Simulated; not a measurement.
# Sb3Au: from a guess to a relaxed structure, part 2 of 2

Where does this trial cell of Sb3Au go when cell and atoms are let free?

DFT PBE, scalar-relativistic, plane waves, PAW.

**4. Full relaxation**

The end of the coarse run is made exact in the group found at a tolerance of 0.06 Å and reduced to its primitive cell.

The input, input.yaml:

```yaml
crystal:
  lattice:
    - [0.0, 3.6818287372, 3.6818287372]
    - [3.6818287372, 0.0, 3.6818287372]
    - [3.6818287372, 3.6818287372, 0.0]
  atoms:
    - { symbol: Sb, position: [0.0, 0.0, 0.0] }
    - { symbol: Sb, position: [0.25, 0.25, 0.25] }
    - { symbol: Sb, position: [0.75, 0.75, 0.75] }
    - { symbol: Au, position: [0.5, 0.5, 0.5] }
basis:
  ecutwfc: 420
kpoints:
  mp_grid: { grid: [12, 12, 12] }
hamiltonian:
  xc: pbe
scf:
  occupations: { method: gaussian, width: 0.1 }
output:
  forces: true
  stress: true
  eigenvalues: true
  write_density: true
  write_potential: true
  elf: true
  volumetric_format: npy
relax:
  adjacent_minimum: "off"
  f_tol: 0.01
  max_steps: 80
  cell: { stress_tol: 0.05 }
```

Launch:

```console
$ dft run input.yaml --threads 1 --pin off --max-ram 2560MiB --backend cpu --events-out ev --progress --plain --runs-dir out
```

The log of the run:

```text
Warning: RAYON_NUM_THREADS=1 ignored (pool sized by the plan → 1); use --threads N
Engine: dft, x86_64-unknown-linux-gnu
Pseudopotentials: kind: paw
Pseudopotential: Sb, paw, valence charge 15, recommended cutoff 420 eV (normal), Sb.paw
Pseudopotential: Au, paw, valence charge 19, recommended cutoff 420 eV (normal), Au.paw
Functional definition: PBE
  parameter kappa = 0.804
  parameter beta = 0.06672455060314922
  exchange = pbe_x(kappa = kappa, mu = beta*pi^2/3)
  correlation = pbe_c(beta = beta)
Crystal: 4 atoms, lattice volume = 99.821 Å³
Basis set: ecut = 420 eV, 1917 PW (Γ), exchange–correlation on 72×72×72 points (8 copies of the dense FFT grid, shifted against one another)
Bands: 39, of which v1, the nominal top of the filled ones, is band 32 counted from 1 (31 counted from 0)
Symmetry: 48 space group operations
Space group: Fm-3m (ITA 225), of the structure as read, at distance tolerance 4.6e-5 Å
k-points: 72 of 1728
Non-local potential: Sb, projectors of the file, l = 0: 2, l = 1: 2, l = 2: 2, l = 3: 2
Non-local potential: Au, projectors of the file, l = 0: 3, l = 1: 2, l = 2: 2, l = 3: 1
PAW form: soft (Blöchl's): semilocal exchange-correlation on the pseudo side does not see the compensation charge
PAW one-centre angular grid: Sb, 590 points (default); XC on 64 Gauss nodes
PAW one-centre angular grid: Au, 590 points (default); XC on 64 Gauss nodes
Initial density: superposition of atomic densities (neutral atoms: chi_scale 0, normalization atom), corrected by the library's trained network
Initial wavefunctions: pseudopotential atomic-orbital guess
Functional: x = pbe(κ = 0.804, μ = 0.2195149727645171), c = pbe(β = 0.06672455060314922)
SCF iter   1: F=—  HF=-32601.856171 eV  |F-HF|=—  |Δ(HF+E_count)|=         —  Δρ=2.27e-3  dr2=1.25e-2  ethr=1.77e-3  ⟨swp⟩=8.7  Hψ=12126  notcnv=0  defer=2
preconditioner: auto → Kerker (q_TF=auto, 2.533 Å⁻¹)  [metal: Δε(μ)=0.008 eV  Ē_g=7.903 eV  σ=0.100 eV  W_gap=0.05  n_scr=26 (ndim 8)  ℏωp=19.0 eV  f_vac=0.000  D(μ)=2.40/eV (n_scr^D=14)]
SCF iter   2: F=—  HF=-32601.854690 eV  |F-HF|=—  |Δ(HF+E_count)|=   1.48e-3  Δρ=1.35e-3  dr2=4.75e-3  ethr=1.96e-5  ⟨swp⟩=1.7  Hψ=3714  notcnv=0  defer=3
SCF iter   3: F=—  HF=-32601.853566 eV  |F-HF|=—  |Δ(HF+E_count)|=   1.12e-3  Δρ=2.22e-4  dr2=7.14e-5  ethr=7.43e-6  ⟨swp⟩=2.0  Hψ=3466  notcnv=0  defer=3
SCF iter   4: F=—  HF=-32601.853553 eV  |F-HF|=—  |Δ(HF+E_count)|=   1.29e-5  Δρ=8.35e-5  dr2=3.26e-6  ethr=1.12e-7  ⟨swp⟩=2.0  Hψ=4474  notcnv=0  defer=3
SCF iter   5: F=—  HF=-32601.853556 eV  |F-HF|=—  |Δ(HF+E_count)|=   2.82e-6  Δρ=1.91e-5  dr2=5.42e-7  ethr=5.09e-9  ⟨swp⟩=2.0  Hψ=3616  notcnv=0  defer=3
SCF iter   6: F=-32601.853556 eV  HF=-32601.853556 eV  |F-HF|=8.60e-9  |Δ(HF+E_count)|=   5.51e-8  Δρ=6.52e-6  dr2=3.68e-8  ethr=1.56e-10  ⟨swp⟩=13.6  Hψ=19755  notcnv=0
SCF 1 converged in 6 iterations: F = -32601.853556 eV  dr2 = 3.68e-8
relax step   1: F+E_penalty+E_count = -32601.85355605 eV  Δ(F+E_penalty+E_count) = +0.000e0 eV  max|allowed force component| = 4.626e-18 eV/Å  Δτ_max = 0.0000 Å  P = +0.082 GPa  Ω = 99.821 Å³  (6 SCF iters, dr2 threshold 1.00e-7 eV, accepted)
Crystal: 4 atoms, lattice volume = 100.023 Å³
Initial density: handed on by an earlier stage of this run
Initial wavefunctions: those handed on with the density
iter 1 solved again at ethr=1.19e-7 eV; its pass at ethr=3.10e-3 eV (dr2=7.61e-5 eV) is discarded
SCF iter   1: F=—  HF=-32601.853539 eV  |F-HF|=—  |Δ(HF+E_count)|=         —  Δρ=1.93e-4  dr2=9.16e-5  ethr=1.19e-7  ⟨swp⟩=2.0  Hψ=12794  notcnv=0
preconditioner: auto → Kerker (q_TF=auto, 2.533 Å⁻¹)  [metal: Δε(μ)=0.017 eV  Ē_g=7.885 eV  σ=0.100 eV  W_gap=0.09  n_scr=26 (ndim 8)  ℏωp=18.9 eV  f_vac=0.000  D(μ)=2.41/eV (n_scr^D=14)]
SCF iter   2: F=—  HF=-32601.853539 eV  |F-HF|=—  |Δ(HF+E_count)|=   5.55e-7  Δρ=6.93e-5  dr2=1.26e-5  ethr=1.19e-7  ⟨swp⟩=2.0  Hψ=3249  notcnv=0
SCF iter   3: F=—  HF=-32601.853522 eV  |F-HF|=—  |Δ(HF+E_count)|=   1.61e-5  Δρ=3.13e-5  dr2=2.06e-6  ethr=1.97e-8  ⟨swp⟩=1.7  Hψ=2893  notcnv=0
SCF iter   4: F=—  HF=-32601.853522 eV  |F-HF|=—  |Δ(HF+E_count)|=   5.65e-7  Δρ=7.36e-6  dr2=6.03e-8  ethr=3.22e-9  ⟨swp⟩=2.0  Hψ=5120  notcnv=0
SCF iter   5: F=-32601.853522 eV  HF=-32601.853522 eV  |F-HF|=1.04e-8  |Δ(HF+E_count)|=   1.01e-8  Δρ=3.03e-6  dr2=1.27e-8  ethr=2.64e-11  ⟨swp⟩=8.2  Hψ=15000  notcnv=0
SCF 2 converged in 5 iterations: F = -32601.853522 eV  dr2 = 1.27e-8
relax step   2: F+E_penalty+E_count = -32601.85352182 eV  Δ(F+E_penalty+E_count) = +3.423e-5 eV  max|allowed force component| = 5.435e-17 eV/Å  Δτ_max = 0.0000 Å  P = -0.054 GPa  Ω = 100.023 Å³  energy of the carried Pulay correction = -5.171e-5 eV  (5 SCF iters, dr2 threshold 1.69e-8 eV, accepted)
Crystal: 4 atoms, lattice volume = 99.943 Å³
iter 1 solved again at ethr=1.76e-8 eV; its pass at ethr=3.10e-3 eV (dr2=1.13e-5 eV) is discarded
SCF iter   1: F=—  HF=-32601.853556 eV  |F-HF|=—  |Δ(HF+E_count)|=         —  Δρ=7.52e-5  dr2=1.36e-5  ethr=1.76e-8  ⟨swp⟩=2.0  Hψ=12823  notcnv=0
preconditioner: auto → Kerker (q_TF=auto, 2.533 Å⁻¹)  [metal: Δε(μ)=0.018 eV  Ē_g=7.885 eV  σ=0.100 eV  W_gap=0.10  n_scr=26 (ndim 8)  ℏωp=18.9 eV  f_vac=0.000  D(μ)=2.41/eV (n_scr^D=14)]
SCF iter   2: F=—  HF=-32601.853555 eV  |F-HF|=—  |Δ(HF+E_count)|=   8.46e-7  Δρ=2.71e-5  dr2=1.81e-6  ethr=1.76e-8  ⟨swp⟩=2.0  Hψ=3263  notcnv=0
SCF iter   3: F=—  HF=-32601.853556 eV  |F-HF|=—  |Δ(HF+E_count)|=   1.22e-6  Δρ=1.20e-5  dr2=2.88e-7  ethr=2.83e-9  ⟨swp⟩=1.7  Hψ=2890  notcnv=0
SCF iter   4: F=—  HF=-32601.853556 eV  |F-HF|=—  |Δ(HF+E_count)|=   7.69e-8  Δρ=2.83e-6  dr2=8.69e-9  ethr=4.49e-10  ⟨swp⟩=2.0  Hψ=5120  notcnv=0
SCF iter   5: F=-32601.853556 eV  HF=-32601.853556 eV  |F-HF|=1.55e-9  |Δ(HF+E_count)|=   1.59e-9  Δρ=1.16e-6  dr2=1.88e-9  ethr=1.14e-11  ⟨swp⟩=7.3  Hψ=14121  notcnv=0
SCF 3 converged in 5 iterations: F = -32601.853556 eV  dr2 = 1.88e-9
relax step   3: F+E_penalty+E_count = -32601.85355589 eV  Δ(F+E_penalty+E_count) = -3.407e-5 eV  max|allowed force component| = 1.295e-16 eV/Å  Δτ_max = 0.0000 Å  P = -0.000 GPa  Ω = 99.943 Å³  energy of the carried Pulay correction = -3.121e-5 eV  (5 SCF iters, dr2 threshold 7.27e-9 eV, accepted)
Initial wavefunctions: pseudopotential atomic-orbital guess (no wavefunctions were taken with the density)
iter 1 solved again at ethr=6.57e-8 eV; its pass at ethr=3.10e-3 eV (dr2=4.21e-5 eV) is discarded
SCF iter   1: F=—  HF=-32601.853585 eV  |F-HF|=—  |Δ(HF+E_count)|=         —  Δρ=2.61e-6  dr2=4.30e-9  ethr=6.57e-8  ⟨swp⟩=3.9  Hψ=18919  notcnv=0
eigensolver tolerance schedule: the retry pair's looser diagonalisation over-reported the residual by 9786.70 of it (diagonalisation noise at 0.26 of the residual, at the tolerance the schedule requests for it); recorded, not acted on — ethr = c·dr2/N_el stays at c = 1.0e-1
preconditioner: auto → Kerker (q_TF=auto, 2.533 Å⁻¹)  [metal: Δε(μ)=0.018 eV  Ē_g=7.887 eV  σ=0.100 eV  W_gap=0.10  n_scr=26 (ndim 8)  ℏωp=18.9 eV  f_vac=0.000  D(μ)=2.41/eV (n_scr^D=14)]
SCF iter   2: F=—  HF=-32601.853587 eV  |F-HF|=—  |Δ(HF+E_count)|=   1.69e-6  Δρ=9.72e-7  dr2=3.90e-10  ethr=6.71e-12  ⟨swp⟩=3.2  Hψ=6005  notcnv=0
SCF iter   3: F=—  HF=-32601.853587 eV  |F-HF|=—  |Δ(HF+E_count)|=  5.09e-11  Δρ=5.57e-7  dr2=1.37e-10  ethr=1.00e-12  ⟨swp⟩=8.5  Hψ=15062  notcnv=0
SCF iter   4: F=-32601.853587 eV  HF=-32601.853587 eV  |F-HF|=1.46e-11  |Δ(HF+E_count)|=  6.55e-11  Δρ=9.18e-8  dr2=1.25e-11  ethr=1.00e-12  ⟨swp⟩=5.3  Hψ=13420  notcnv=0
SCF 4 converged in 4 iterations: F = -32601.853587 eV  dr2 = 1.25e-11
relax step   4: F+E_penalty+E_count = -32601.85358684 eV  Δ(F+E_penalty+E_count) = -3.095e-5 eV  max|allowed force component| = 1.284e-16 eV/Å  Δτ_max = 0.0000 Å  P = -0.000 GPa  Ω = 99.943 Å³  stress off target by 4.02e-4 GPa  SCF on the basis re-selected at this cell (its energy is not comparable with the rows above)  (4 SCF iters)
basis re-selected at this cell: Δ(F+E_penalty+E_count) = -3.095e-5 eV, ΔP = -0.000 GPa vs the last step (what re-selecting the basis moved, of the pressure what is left beyond the Pulay correction that the steps carried, after the strain that the cell walked since its last selection, with what the two solves' SCF thresholds leave and, on support functions, any second-order correction that the steps lacked; it is no measure of the basis error at this ecutwfc). This SCF's stress stands 4.02e-4 GPa from its target on what of the cell is left free (relax.cell.stress_tol is 5.00e-2 GPa) and its largest allowed force component is 1.28e-16 eV/Å (relax.f_tol is 1.00e-2 eV/Å): within both
SCF converged after 4 iterations
Free energy (F): -32601.853587 eV
Harris-Foulkes:  -32601.853587 eV  (|F-HF|=1.46e-11)
Internal energy: -32601.841533 eV  (E = F + TS)
E sigma→0 (E₀):  -32601.847560 eV
Entropy (-TS):   -0.012054 eV (-3.013 meV/atom)
Fermi energy:    12.741742 eV
--- Per-component energies (eV) ---
  E_band       = -731.161357
  E_kinetic    = 1224.461712
  E_local      = -6457.416428  (includes V_loc(G=0)·N_el)
  E_nonlocal   = 1158.275226
  E_hartree    = 2874.130183
  E_xc         = -643.305812
  E_vxc        = -563.753354  (∫ρ·V_xc dr)
  E_paw        = -23430.383934  (= ΣΔE_a)
  E_vpaw       = -1840.990293  (= ΣTr[D̂ρ^β])
  E_aug_tail   = 0.001408  (compensation charges beyond the density's cutoff)
  E_ewald      = -7327.603888
  E_smearing   = -0.012054  (= −TS)
  E_closure    = 0.000000  (closes the sum)
  Σ components = -32601.853587   (vs F -32601.853587, Δ=0.00e0)
--- Forces (eV/Å), atoms counted from 1 ---
  atom   1  Sb     0.00000000     0.00000000     0.00000000
  atom   2  Sb    -0.00000000    -0.00000000    -0.00000000
  atom   3  Sb     0.00000000     0.00000000     0.00000000
  atom   4  Au     0.00000000    -0.00000000     0.00000000
  max |Σ_I F_I| component: 5.78e-18 eV/Å
--- Stress (GPa, compression-positive) ---
       -0.000402      -0.000000      -0.000000
       -0.000000      -0.000402      -0.000000
       -0.000000      -0.000000      -0.000402
  P = ⅓ Tr σ = -0.0004 GPa (-0.004 kbar)
--- Band table (eV; the first three rows and the last of 72) ---
  k-point 0: bands = ["-92.3612", "-43.8060", "-43.8060", "-43.8060", "-16.5296", "-16.5296", "-16.5296", "-16.5274", "-16.5274", "-16.4932", "-16.4932", "-16.4932", "-16.4642", "-16.4642", "-16.4552", "-16.4552", "-16.4329", "-16.4329", "-16.4329", "0.2335", "5.1988", "6.5406", "7.9888", "7.9888", "7.9888", "8.9735", "8.9735", "10.4255", "10.4255", "10.4255", "11.9241", "11.9241", "11.9241", "12.9741", "13.2588", "13.2588", "13.2588", "17.6446", "17.6446"]
  k-point 1: bands = ["-92.3612", "-43.8060", "-43.8060", "-43.8060", "-16.5306", "-16.5306", "-16.5301", "-16.5263", "-16.5263", "-16.4927", "-16.4927", "-16.4914", "-16.4650", "-16.4650", "-16.4556", "-16.4556", "-16.4342", "-16.4324", "-16.4324", "0.2891", "5.0785", "6.3892", "7.9960", "7.9960", "8.0926", "8.9246", "8.9246", "10.4666", "10.4666", "10.5196", "11.6440", "11.8677", "11.8677", "12.6101", "13.3193", "13.3193", "14.3170", "17.8290", "17.8290"]
  k-point 2: bands = ["-92.3612", "-43.8060", "-43.8060", "-43.8060", "-16.5331", "-16.5331", "-16.5307", "-16.5229", "-16.5229", "-16.4913", "-16.4913", "-16.4873", "-16.4672", "-16.4672", "-16.4567", "-16.4567", "-16.4379", "-16.4312", "-16.4312", "0.4545", "4.7448", "6.0232", "8.0060", "8.0060", "8.4465", "8.8289", "8.8289", "10.2390", "10.5538", "10.5538", "11.4169", "11.6786", "11.6786", "13.1071", "13.5592", "13.5592", "15.6370", "18.3346", "18.3346"]
  k-point 71: bands = ["-92.3612", "-43.8060", "-43.8060", "-43.8060", "-16.5448", "-16.5324", "-16.5324", "-16.5039", "-16.4968", "-16.4949", "-16.4949", "-16.4813", "-16.4736", "-16.4736", "-16.4710", "-16.4635", "-16.4382", "-16.4382", "-16.4198", "2.9055", "3.1099", "3.1099", "6.5585", "8.6721", "8.6721", "8.8369", "9.0241", "9.2199", "10.6564", "10.6564", "10.9973", "12.0606", "14.3065", "15.1644", "15.5735", "15.5735", "17.3714", "18.7920", "18.7920"]
--- Relaxed structure (3 steps of the walk, 3 accepted, 1 SCFs on fresh bases) ---
  F+E_penalty+E_count = -32601.85358684 eV   max|allowed force component| = 1.284e-16 eV/Å   (the final SCF, on the basis selected at the relaxed cell)
  cell:  # Å, volume = 99.9426 Å³
    - [1.4012273090462871e-34, 3.683326012593575, 3.683326012593575]
    - [3.683326012593575, 3.574721941828312e-34, 3.683326012593575]
    - [3.683326012593575, 3.683326012593575, 1.4091888278476863e-34]
  atoms:
    - { symbol: Sb, position: [-1.98372568482465e-35, 1.63806361270499e-35, 2.0841890456870144e-35] }
    - { symbol: Sb, position: [0.25, 0.25, 0.25] }
    - { symbol: Sb, position: [0.75, 0.75, 0.75] }
    - { symbol: Au, position: [0.5, 0.5, 0.5] }
```

Run time: 21 s. Hardware: 1 thread of AMD EPYC 9R45 (Zen 5), shared host; peak memory 0.59 GiB.

Step by step:

| step | E - E(step 1) (eV/cell) | largest force component (eV/Å) | pressure (GPa) | volume (Å³) |
| --- | --- | --- | --- | --- |
| 1 | 0.0000 | 0.0000 | 0.08 | 99.82 |
| 2 | 0.0000 | 0.0000 | -0.05 | 100.02 |
| 3 | 0.0000 | 0.0000 | 0.00 | 99.94 |
| 4 | 0.0000 | 0.0000 | 0.00 | 99.94 |

Step 1 is the start. Step 4 repeats the geometry before it on a plane-wave basis chosen anew for that cell, so its energy need not be comparable with the rows above.

Lengths and angles in the start's conventional setting:

|  | before | after | change |
| --- | --- | --- | --- |
| a (Å) | 7.364 | 7.367 | 0.0 % |
| b (Å) | 7.364 | 7.367 | 0.0 % |
| c (Å) | 7.364 | 7.367 | 0.0 % |
| volume (Å³/atom) | 24.96 | 24.99 | +0.1 % |
| shortest distance (Å) | 3.189 | 3.190 | 0.0 % |
| space group (0.01 Å) | Fm-3m | Fm-3m | same |

Forces and stress were held to the start's 48 operations: a distortion of lower symmetry was not tested.

The maps below are laid out on this run's own conventional cell (a, b, c = 7.367, 7.367, 7.367 Å).

Density in a lattice plane of the grid's cell (edges 7.37 and 7.37 Å, at 0.000 of the third edge), which holds Sb and Au.

Ten even steps from '0' (0.09 e/Å³) to '9' (23.08 e/Å³):
```
420000000013431000000002
000000000001110000000000
000000000000000000000000
000000000000000000000000
000000000000000000000000
000000000000000000000000
000000000000000000000000
110000000000000000000001
431000000002420000000013
642000000015951000000024
431000000002420000000013
110000000000000000000001
000000000000000000000000
000000000000000000000000
000000000000000000000000
000000000000000000000000
000000000000000000000000
000000000001110000000000
420000000013431000000002
951000000024642000000015
```
Columns run along the first of these edges and rows up along the second, over one cell in 24 and 20 even steps from the bottom left corner. Atoms in the plane (fractional): Sb at (0.00, 0.00), Sb at (0.50, 0.50), Au at (0.00, 0.50), Au at (0.50, 1.00).

ELF in the same plane.

Values, 12 rows by 12 columns:
```
0.16 0.35 0.39 0.13 0.24 0.43 0.56 0.43 0.24 0.13 0.39 0.35
0.38 0.39 0.23 0.15 0.17 0.24 0.28 0.24 0.17 0.15 0.23 0.39
0.12 0.13 0.15 0.15 0.15 0.13 0.12 0.13 0.15 0.15 0.15 0.13
0.28 0.24 0.17 0.15 0.23 0.39 0.38 0.39 0.23 0.15 0.17 0.24
0.56 0.43 0.24 0.13 0.39 0.35 0.16 0.35 0.39 0.13 0.24 0.43
0.77 0.56 0.28 0.12 0.38 0.16 0.00 0.16 0.38 0.12 0.28 0.56
0.56 0.43 0.24 0.13 0.39 0.35 0.16 0.35 0.39 0.13 0.24 0.43
0.28 0.24 0.17 0.15 0.23 0.39 0.38 0.39 0.23 0.15 0.17 0.24
0.12 0.13 0.15 0.15 0.15 0.13 0.12 0.13 0.15 0.15 0.15 0.13
0.38 0.39 0.23 0.15 0.17 0.24 0.28 0.24 0.17 0.15 0.23 0.39
0.16 0.35 0.39 0.13 0.24 0.43 0.56 0.43 0.24 0.13 0.39 0.35
0.00 0.16 0.38 0.12 0.28 0.56 0.77 0.56 0.28 0.12 0.38 0.16
```
Columns run along the first of these edges and rows up along the second, over one cell in 12 and 12 even steps from the bottom left corner. Atoms in the plane (fractional): Sb at (0.00, 0.00), Sb at (0.50, 0.50), Au at (0.00, 0.50), Au at (0.50, 1.00).

Both are smooth fields of the valence electrons: close to the nuclei they are not physical.

Maxima of ELF outside the ion cores: 0.48 on the Sb–Sb line, 1.3 Å from Sb.

**5. Changing settings: xc_grid 2, occupations.method tetrahedron, width left out**

The input, input.yaml:

```yaml
crystal:
  lattice:
    - [0.0, 3.6833260126, 3.6833260126]
    - [3.6833260126, 0.0, 3.6833260126]
    - [3.6833260126, 3.6833260126, 0.0]
  atoms:
    - { symbol: Sb, position: [0.0, 0.0, 0.0] }
    - { symbol: Sb, position: [0.25, 0.25, 0.25] }
    - { symbol: Sb, position: [0.75, 0.75, 0.75] }
    - { symbol: Au, position: [0.5, 0.5, 0.5] }
basis:
  ecutwfc: 420
  xc_grid: 2
kpoints:
  mp_grid: { grid: [12, 12, 12] }
hamiltonian:
  xc: pbe
scf:
  occupations: { method: tetrahedron }
output:
  forces: true
  eigenvalues: true
  stress: true
```

Launch:

```console
$ dft run input.yaml --threads 1 --pin off --max-ram 2560MiB --backend cpu --events-out ev --progress --plain --runs-dir out
```

The log of the run, cut to the lines that bear on the results:

```text
Warning: output.forces, output.stress, relax.cell or npt_langevin: where a Kohn–Sham band that disperses or a degenerate level is filled in part under the method tetrahedron, the forces or the stress that this run publishes need not agree with its energy (scf.occupations.method in the [...]
Warning: RAYON_NUM_THREADS=1 ignored (pool sized by the plan → 1); use --threads N
[...]
[... 4 set-up lines as earlier in the session ...]
[...]
Crystal: 4 atoms, lattice volume = 99.943 Å³
Basis set: ecut = 420 eV, 1917 PW (Γ), exchange–correlation on 72×72×72 points (8 copies of the dense FFT grid, shifted against one another)
Bands: 39, of which v1, the nominal top of the filled ones, is band 32 counted from 1 (31 counted from 0)
[... 2 set-up lines as earlier in the session ...]
k-points: 72 of 1728
[...]
SCF iter   6: F=-32601.848119 eV  HF=-32601.848119 eV  |F-HF|=4.84e-9  |Δ(HF+E_count)|=   7.38e-7  Δρ=6.48e-6  dr2=3.52e-8  ethr=1.56e-10  ⟨swp⟩=7.5  Hψ=11185  notcnv=0
[...]
SCF converged after 6 iterations
Stability not checked: this state was not tested for a lower state beside it, because cold or Methfessel-Paxton smearing, or corrected tetrahedra, fill the levels in a way that the test cannot read (fill_not_monotonic; see scf.lower_state_search)
Free energy (F): -32601.848119 eV
[...]
E sigma→0 (E₀):  -32601.848119 eV
Entropy (-TS):   0.000007 eV (0.002 meV/atom)
Fermi energy:    12.797060 eV
[...]
--- Forces (eV/Å), atoms counted from 1 ---
  atom   1  Sb    -0.00000000     0.00000000     0.00000000
  atom   2  Sb     0.00000000     0.00000000     0.00000000
  atom   3  Sb    -0.00000000    -0.00000000    -0.00000000
  atom   4  Au     0.00000000     0.00000000     0.00000000
[...]
--- Stress (GPa, compression-positive) ---
        0.065135       0.000000       0.000000
        0.000000       0.065135       0.000000
        0.000000       0.000000       0.065135
  P = ⅓ Tr σ = 0.0651 GPa (0.651 kbar)
--- Band table (eV; the first three rows and the last of 72) ---
[...]
```

Wall time 4.2 s (1 thread of AMD EPYC 9R45 (Zen 5), shared host); peak memory 0.55 GiB.

```csv
run,ending,energy change,pressure (GPa),gap (eV),force (eV/Å),cycles,time
step 4,converged,0,0.0,0.00,0.00,-,21 s
variant,converged,-0.1 meV/atom (σ→0),0.1,0.00,0.00,6,4.2 s
```

Changing the smearing leaves the energy as it was (-0.1 meV/atom).

**6. Results**

This closing draws on all 2 parts. Changes of volume or cell count from the first structure of part 1.

| quantity | value |
| --- | --- |
| symmetry at the end (tolerance 0.05 Å) | space group Fm-3m (No. 225) |
| conventional cell | a = 7.367 Å, b = 7.367 Å, c = 7.367 Å, α = 90.00°, β = 90.00°, γ = 90.00° |
| volume | 24.99 Å³/atom |
| energy over the elements | +0.24 eV/atom |
| gap on the mesh | none (metal) |

**Reading.** The space group Fm-3m (No. 225) is kept, and the volume per atom shrinks by 8.5 % from the first guess. The formation energy is positive, so the separate elements lie lower. No finished test with a distortion of lower symmetry is shown, so the end may be a saddle point. Spin-orbit coupling is left out for Au, Sb.
